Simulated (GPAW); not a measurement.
**TaSnO3 in GPAW: convergence with k mesh**

Input of the first run (k mesh 2 × 2 × 2); the others differ in this setting and in those tied to it:

The input run.py:

```python
from ase.dft.bandgap import bandgap
from ase.io import read, write
from ase.units import GPa
from gpaw import GPAW, PW, setup_paths

setup_paths.insert(0, '.')

atoms = read('POSCAR')

calc = GPAW(mode=PW(800),
            xc='PBEsol',
            kpts={'size': (2, 2, 2), 'gamma': True},
            occupations={'name': 'fermi-dirac', 'width': 0.05},
            nbands=39,
            convergence={'density': 1e-05, 'energy': 1e-05},
            maxiter=100,
            txt='gpaw.txt')
atoms.calc = calc
energy = atoms.get_potential_energy()
forces = atoms.get_forces()
stress = atoms.get_stress()
calc.write('gs.gpw')
write('result.traj', atoms)
print(f'Energy: {energy:.6f} eV')
print('Forces (eV/A):')
print(forces.round(4))
print('Stress (GPa):', (stress / GPa).round(3))
print('Fermi level:', round(calc.get_fermi_level(), 4), 'eV')
print(f'Gap: {bandgap(calc)[0]:.4f} eV, direct: {bandgap(calc, direct=True)[0]:.4f} eV')
```

File POSCAR:

```
TaSnO3
1.0
    3.8800000000      0.0000000000      0.0000000000
    0.0000000000      3.8800000000      0.0000000000
    0.0000000000      0.0000000000      3.8800000000
Ta Sn O
1 1 3
Direct
    0.5000000000      0.5000000000      0.5000000000
    0.0000000000      0.0000000000      0.0000000000
    0.5000000000      0.5000000000      0.0000000000
    0.5000000000      0.0000000000      0.5000000000
    0.0000000000      0.5000000000      0.5000000000
```

Potentials or basis: PAW data sets generated in the run's folder for this functional, pw.

Command:

```console
$ gpaw-setup -f PBEsol O Sn Ta
$ OMP_NUM_THREADS=1 python run.py
```

Hardware: 1 thread of Arm Neoverse V2, on a shared host.

| k mesh | energy less the tightest run, at zero smearing (meV/atom) | pressure (GPa) | SCF cycles | CPU time (s) | peak memory (GiB) |
| --- | --- | --- | --- | --- | --- |
| 2 × 2 × 2 | 114.07 | 31.38 | 16 | 20 | 0.19 |
| 3 × 3 × 3 | -9.08 | 28.14 | 10 | 15 | 0.19 |
| 4 × 4 × 4 | 5.45 | 29.23 | 11 | 28 | 0.2 |
| 5 × 5 × 5 | 19.93 | 29.45 | 10 | 26 | 0.2 |
| 6 × 6 × 6 | 13.34 | 29.31 | 11 | 47 | 0.22 |
| 8 × 8 × 8 | 2.81 | 28.92 | 11 | 77 | 0.26 |
| 9 × 9 × 9 | 0.00 | 28.93 | 10 | 73 | 0.26 |

Against the tightest run, the pressure stays within 0.1 GPa from 8 × 8 × 8 on. Not settled before the last step: the energy (to 1 meV/atom). Meshes of other sizes hit other points, so gaps and Fermi surfaces needn't settle smoothly. The tightest run that finished is the yardstick and may itself not be fully converged.

Caveat, for the tightest run too: the pressure on the cell as given is tens of GPa; an odd number of electrons without spin polarisation forces a metal; a magnetic or distorted state may lie lower. The run has no spin-orbit coupling, so splittings on Ta are missing.
